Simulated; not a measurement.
**C7H14: single points with varied inputs**

Aim: run C7H14 under a spread of inputs, and see what each costs and gives.

Method: the settings change from run to run; program: unnamed code, Gaussian basis.

1 further run of the same task is left out (it didn't finish). Runs told in other sessions of the task aren't counted.

### 1 The molecule

The geometry comes from an earlier relaxation with PBE0-D4 in a triple-zeta def2 set; it is a stationary point, not always the lowest conformer.

SMILES `CC/C=C(/C)CC`, 21 atoms, charge 0, spin multiplicity 1.

Atoms are counted from 1 here; the program's logs count them from 0.

Bond lengths: C1–C2 1.525 Å, C1–H8 1.093 Å, C1–H9 1.093 Å, C1–H10 1.093 Å, C2–C3 1.493 Å, C2–H11 1.093 Å, C2–H12 1.097 Å, C3–C4 1.333 Å, C3–H13 1.090 Å, C4–C5 1.498 Å, C4–C6 1.503 Å, C5–H14 1.095 Å, C5–H15 1.091 Å, C5–H16 1.096 Å, C6–C7 1.526 Å, C6–H17 1.092 Å, C6–H18 1.096 Å, C7–H19 1.092 Å and more. Angles: C2–C1–H8 110.8°, C2–C1–H9 111.4°, C2–C1–H10 111.0°, H8–C1–H9 108.2°, H8–C1–H10 107.5°, H9–C1–H10 107.8°, C1–C2–C3 112.3°, C1–C2–H11 109.8°, C1–C2–H12 108.8°, C3–C2–H11 111.0°, C3–C2–H12 108.8°, H11–C2–H12 105.9°, C2–C3–C4 127.9°, C2–C3–H13 114.8°, C4–C3–H13 117.3°, C3–C4–C5 120.9°, C3–C4–C6 123.8°, C5–C4–C6 115.2° and more.

### 2 RPA/ANO-RCC-VTZP

This run has charge +1, multiplicity 2, restricted open-shell orbitals, the search for lower states set to full.

File in.yaml:

```yaml
crystal:
  periodic: [false, false, false]
  atoms:
    - {symbol: C, position_ang: [0.768144, -1.590793, -2.381187]}
    - {symbol: C, position_ang: [1.084086, -0.512773, -1.349725]}
    - {symbol: C, position_ang: [-0.120797, 0.287142, -0.979226]}
    - {symbol: C, position_ang: [-0.689811, 0.402964, 0.221199]}
    - {symbol: C, position_ang: [-1.904768, 1.256080, 0.417748]}
    - {symbol: C, position_ang: [-0.169779, -0.267040, 1.462621]}
    - {symbol: C, position_ang: [0.704847, 0.655490, 2.306990]}
    - {symbol: H, position_ang: [0.053776, -2.314174, -1.980950]}
    - {symbol: H, position_ang: [1.669305, -2.131305, -2.680795]}
    - {symbol: H, position_ang: [0.325332, -1.154506, -3.280638]}
    - {symbol: H, position_ang: [1.538538, -0.967626, -0.466465]}
    - {symbol: H, position_ang: [1.842740, 0.162263, -1.765256]}
    - {symbol: H, position_ang: [-0.583896, 0.825248, -1.806440]}
    - {symbol: H, position_ang: [-1.733642, 2.023254, 1.180446]}
    - {symbol: H, position_ang: [-2.199358, 1.757882, -0.505139]}
    - {symbol: H, position_ang: [-2.750720, 0.653700, 0.766814]}
    - {symbol: H, position_ang: [0.395394, -1.165989, 1.207462]}
    - {symbol: H, position_ang: [-1.022348, -0.601845, 2.064273]}
    - {symbol: H, position_ang: [1.594537, 0.958991, 1.750731]}
    - {symbol: H, position_ang: [1.029808, 0.159558, 3.224859]}
    - {symbol: H, position_ang: [0.168610, 1.563470, 2.592686]}
basis:
  gaussian: {orbitals: ANO-RCC-VTZP}
total_charge: 1
magnetization: {spin_polarized: false, initial_magnetization: 1}
hamiltonian: {xc: {name: HF}}
correlation: {method: rpa}
scf: {lower_state_search: full}
```

Launch:

```
dft run in.yaml --threads 2 --pin off --events-out ev --progress --plain --max-ram 32768MiB --backend cuda --devices 0, --max-vram 18GiB
```

Log:

```text
Functional definition: HF
  name "HF"
  cite "Fock, Z. Phys. 61, 126 (1930) doi:10.1007/BF01340294"
  parent pbe
  exchange = exact_x
  correlation = 0
2278 factors; integrals over basis functions are off by at most 9.5e-4 eV
mean field evaluation 1: about -7425.1877 eV, gradient 5.1e1 eV
mean field evaluation 2: about -7425.3548 eV, gradient 5.1e1 eV
mean field evaluation 4: about -7432.7989 eV, gradient 5.0e0 eV
mean field evaluation 8: about -7432.9185 eV, gradient 3.6e-1 eV
mean field evaluation 16: about -6968.6247 eV, gradient 2.3e2 eV
mean field evaluation 32: about -7432.5857 eV, gradient 6.3e0 eV
mean field evaluation 64: about -7432.7438 eV, gradient 9.5e-1 eV
mean field evaluation 96: about -7432.7450 eV, gradient 8.7e-1 eV
mean field -7432.91935671 eV, -273.1547481453 hartree, gradient 1.5e-6 eV, S^2 0.750000; 5 other end points of the search recorded, 0 dependent functions left out
7 core orbitals not correlated: weight in the atoms' cores, before any rotation towards them, 1.000 or more for the frozen orbitals, at most 0.000 for the correlated occupied ones
reference -7432.91935671 eV, -273.1547481453 hartree; 21, 20 occupied and 378, 379 virtual orbitals, 2278 factors
Total energy: -7472.43970747 eV, -274.6070942478 hartree
Relativity: scalar
```

Wall time 27 s (1 × H100 (card shared with other runs) with 2 threads of AMD EPYC 7R13, shared host); peak host memory 2.5 GiB.

### 3 revPBE0/6-31G*

Options: D3(BJ) with three-body dispersion, the search for lower states set to light.

Changes to in.yaml since step 2:

```diff
@@ -25,7 +25,5 @@
 basis:
-  gaussian: {orbitals: ANO-RCC-VTZP}
-total_charge: 1
-magnetization: {spin_polarized: false, initial_magnetization: 1}
-hamiltonian: {xc: {name: HF}}
-correlation: {method: rpa}
-scf: {lower_state_search: full}
+  gaussian: {orbitals: "6-31G*"}
+hamiltonian: {xc: {name: revPBE0}, dispersion: d3bjatm}
+scf: {lower_state_search: light}
+output: {forces: true}
```

Launch:

```
dft run in.yaml --threads 2 --pin off --events-out ev --progress --plain --max-ram 32768MiB --backend cpu
```

Log (excerpt; [...] marks lines left out):

```text
Functional definition: revPBE0
  name "revPBE0"
  cite "Zhang & Yang, Phys. Rev. Lett. 80, 890 (1998) doi:10.1103/PhysRevLett.80.890"
  cite "Adamo & Barone, J. Chem. Phys. 110, 6158 (1999) doi:10.1063/1.478522"
  cite "Perdew, Burke & Ernzerhof, Phys. Rev. Lett. 77, 3865 (1996) doi:10.1103/PhysRevLett.77.3865"
[...]
1458 factors; integrals over basis functions are off by at most 8.6e-4 eV
[...]
mean field -7484.47901974 eV, -275.0495308133 hartree, gradient 4.9e-5 eV, S^2 0.000000; 0 other end points of the search recorded, 0 dependent functions left out
[...]
reference -7484.47904550 eV, -275.0495317600 hartree; 28, 28 occupied and 105, 105 virtual orbitals, 1458 factors
Total energy: -7485.49960970 eV, -275.0870368028 hartree
Atom 0 at     0.768144    -1.590793    -2.381187 Å, force    -0.028974    -0.088897    -0.074531 eV/Å
[...]
Atom 11 at     1.842740     0.162263    -1.765256 Å, force     0.077353     0.056014    -0.038630 eV/Å
Atom 12 at    -0.583896     0.825248    -1.806440 Å, force    -0.009788     0.027284    -0.080354 eV/Å
Atom 13 at    -1.733642     2.023254     1.180446 Å, force     0.005203     0.078064     0.066875 eV/Å
Atom 14 at    -2.199358     1.757882    -0.505139 Å, force    -0.050363     0.062186    -0.083176 eV/Å
Atom 15 at    -2.750720     0.653700     0.766814 Å, force    -0.093274    -0.046968     0.029805 eV/Å
Atom 16 at     0.395394    -1.165989     1.207462 Å, force     0.043213    -0.083840     0.002103 eV/Å
Atom 17 at    -1.022348    -0.601845     2.064273 Å, force    -0.065575    -0.040448     0.068832 eV/Å
Atom 18 at     1.594537     0.958991     1.750731 Å, force     0.082535     0.027788    -0.063540 eV/Å
Atom 19 at     1.029808     0.159558     3.224859 Å, force     0.034472    -0.052054     0.094802 eV/Å
Atom 20 at     0.168610     1.563470     2.592686 Å, force    -0.054179     0.088664     0.025201 eV/Å
Dipole moment:     0.007972    -0.006478     0.044213 e Å
```

It took 4.1 s on 2 threads of AMD EPYC 7R13, shared host; peak memory 0.38 GiB.

Largest force 0.286 eV/Å, dipole 0.22 D.

### 4 r2SCANh/def2-TZVPD

This run has D4 dispersion, high accuracy.

Changes to in.yaml since step 3:

```diff
@@ -25,5 +25,4 @@
 basis:
-  gaussian: {orbitals: "6-31G*"}
-hamiltonian: {xc: {name: revPBE0}, dispersion: d3bjatm}
-scf: {lower_state_search: light}
-output: {forces: true}
+  gaussian: {orbitals: def2-TZVPD}
+hamiltonian: {xc: {name: r2SCANh}, dispersion: d4}
+accuracy: high
```

Launch:

```
dft run in.yaml --threads 2 --pin off --events-out ev --progress --plain --max-ram 32768MiB --backend cuda --devices 0, --max-vram 18GiB
```

Log (excerpt; [...] marks lines left out):

```text
Functional definition: r2SCANh
  name "r2SCANh"
  cite "Bursch, Neugebauer, Ehlert & Grimme, J. Chem. Phys. 156, 134105 (2022) doi:10.1063/5.0086040"
  cite "Furness, Kaplan, Ning, Perdew & Sun, J. Phys. Chem. Lett. 11, 8208 (2020) doi:10.1021/acs.jpclett.0c02405"
  cite "Furness, Kaplan, Ning, Perdew & Sun, J. Phys. Chem. Lett. 11, 9248 (2020) doi:10.1021/acs.jpclett.0c03077"
  parent r2scan
[...]
6438 factors; integrals over basis functions are off by at most 8.4e-9 eV
[...]
mean field -7485.12493466 eV, -275.0732677489 hartree, gradient 3.2e-8 eV, S^2 0.000000; 0 other end points of the search recorded, 0 dependent functions left out
reference -7485.12493606 eV, -275.0732678003 hartree; 28, 28 occupied and 357, 357 virtual orbitals, 6438 factors
Total energy: -7485.25537746 eV, -275.0780614332 hartree
```

Run time: 19 s. Hardware: 1 × H100 (card shared with other runs) with 2 threads of AMD EPYC 7R13, shared host; peak host memory 1.6 GiB.

### 5 wB97X/ANO-RCC-VTZP

This run has charge -1, multiplicity 2, atoms shaken by 0.08 Å, the search for lower states set to off.

File in.yaml:

```yaml
crystal:
  periodic: [false, false, false]
  atoms:
    - {symbol: C, position_ang: [0.809106, -1.659167, -2.375877]}
    - {symbol: C, position_ang: [1.138503, -0.474401, -1.455885]}
    - {symbol: C, position_ang: [-0.075756, 0.344382, -1.037665]}
    - {symbol: C, position_ang: [-0.700679, 0.343656, 0.370384]}
    - {symbol: C, position_ang: [-1.948170, 1.147131, 0.454612]}
    - {symbol: C, position_ang: [-0.060192, -0.219821, 1.381665]}
    - {symbol: C, position_ang: [0.838349, 0.546999, 2.267905]}
    - {symbol: H, position_ang: [0.089657, -2.365586, -2.071870]}
    - {symbol: H, position_ang: [1.745094, -2.126080, -2.604408]}
    - {symbol: H, position_ang: [0.334315, -1.185003, -3.302161]}
    - {symbol: H, position_ang: [1.509872, -1.070962, -0.449582]}
    - {symbol: H, position_ang: [1.738393, 0.170223, -1.766349]}
    - {symbol: H, position_ang: [-0.469048, 0.738533, -1.871226]}
    - {symbol: H, position_ang: [-1.761411, 2.013336, 1.050012]}
    - {symbol: H, position_ang: [-2.147451, 1.840386, -0.561992]}
    - {symbol: H, position_ang: [-2.804233, 0.701654, 0.884887]}
    - {symbol: H, position_ang: [0.339500, -1.075757, 1.382610]}
    - {symbol: H, position_ang: [-0.987263, -0.463170, 2.184525]}
    - {symbol: H, position_ang: [1.391161, 0.886750, 1.703385]}
    - {symbol: H, position_ang: [1.050049, 0.012701, 3.131404]}
    - {symbol: H, position_ang: [0.111976, 1.696789, 2.556930]}
basis:
  gaussian: {orbitals: ANO-RCC-VTZP}
total_charge: -1
magnetization: {spin_polarized: true, initial_magnetization: 1}
hamiltonian: {xc: {name: wB97X}}
scf: {lower_state_search: off}
output: {forces: true}
```

The command is unchanged.

Log (excerpt; [...] marks lines left out):

```text
Functional definition: wB97X
  name "wB97X"
  cite "Chai & Head-Gordon, J. Chem. Phys. 128, 084106 (2008) doi:10.1063/1.2834918"
  cite "Becke, J. Chem. Phys. 107, 8554 (1997) doi:10.1063/1.475007"
[...]
  # The coefficients of nought are those of the uniform gas.
[...]
      + exact_x_lr(omega)
[...]
      + integral(e_c_pw_opposite_spin*poly(b97_u_opposite, 1, cos1, cos2, cos3, cos4))
[...]
2303 factors; their error is unknown
740 factors; integrals over basis functions are off by at most 8.6e-6 eV
[...]
mean field -7483.06800765 eV, -274.9976770756 hartree, gradient 9.0e-6 eV, S^2 0.757930; 0 other end points of the search recorded, 0 dependent functions left out
[...]
reference -7483.06799710 eV, -274.9976766877 hartree; 29, 28 occupied and 377, 378 virtual orbitals, 2303 factors
Total energy: -7483.06799710 eV, -274.9976766877 hartree
Relativity: scalar
[...]
Atom 13 at    -1.761411     2.013336     1.050012 Å, force     0.141405     0.585731     1.234667 eV/Å
Atom 14 at    -2.147451     1.840386    -0.561992 Å, force     0.115921    -2.667102     2.169439 eV/Å
Atom 15 at    -2.804233     0.701654     0.884887 Å, force    -1.151914    -0.937957     0.112446 eV/Å
Atom 16 at     0.339500    -1.075757     1.382610 Å, force     3.195253    -7.076933    -1.495190 eV/Å
Atom 17 at    -0.987263    -0.463170     2.184525 Å, force     1.542422    -0.003269    -1.290362 eV/Å
Atom 18 at     1.391161     0.886750     1.703385 Å, force    11.479105     5.956070    -9.018422 eV/Å
Atom 19 at     1.050049     0.012701     3.131404 Å, force     0.984555    -0.650981     1.552869 eV/Å
Atom 20 at     0.111976     1.696789     2.556930 Å, force     2.272857    -3.364373    -0.273072 eV/Å
Dipole moment:     0.048373     0.593843    -1.469178 e Å
Checks for a lower state left out: stability, starts, cluster_reference, orbital_swaps, neighbouring_geometries, increment
```

It took 33 s on 1 × H100 (card shared with other runs) with 2 threads of AMD EPYC 7R13, shared host; peak host memory 1.7 GiB.

Largest force 15.766 eV/Å, ⟨S²⟩ 0.758.

(Continued in part 2 of 2.)
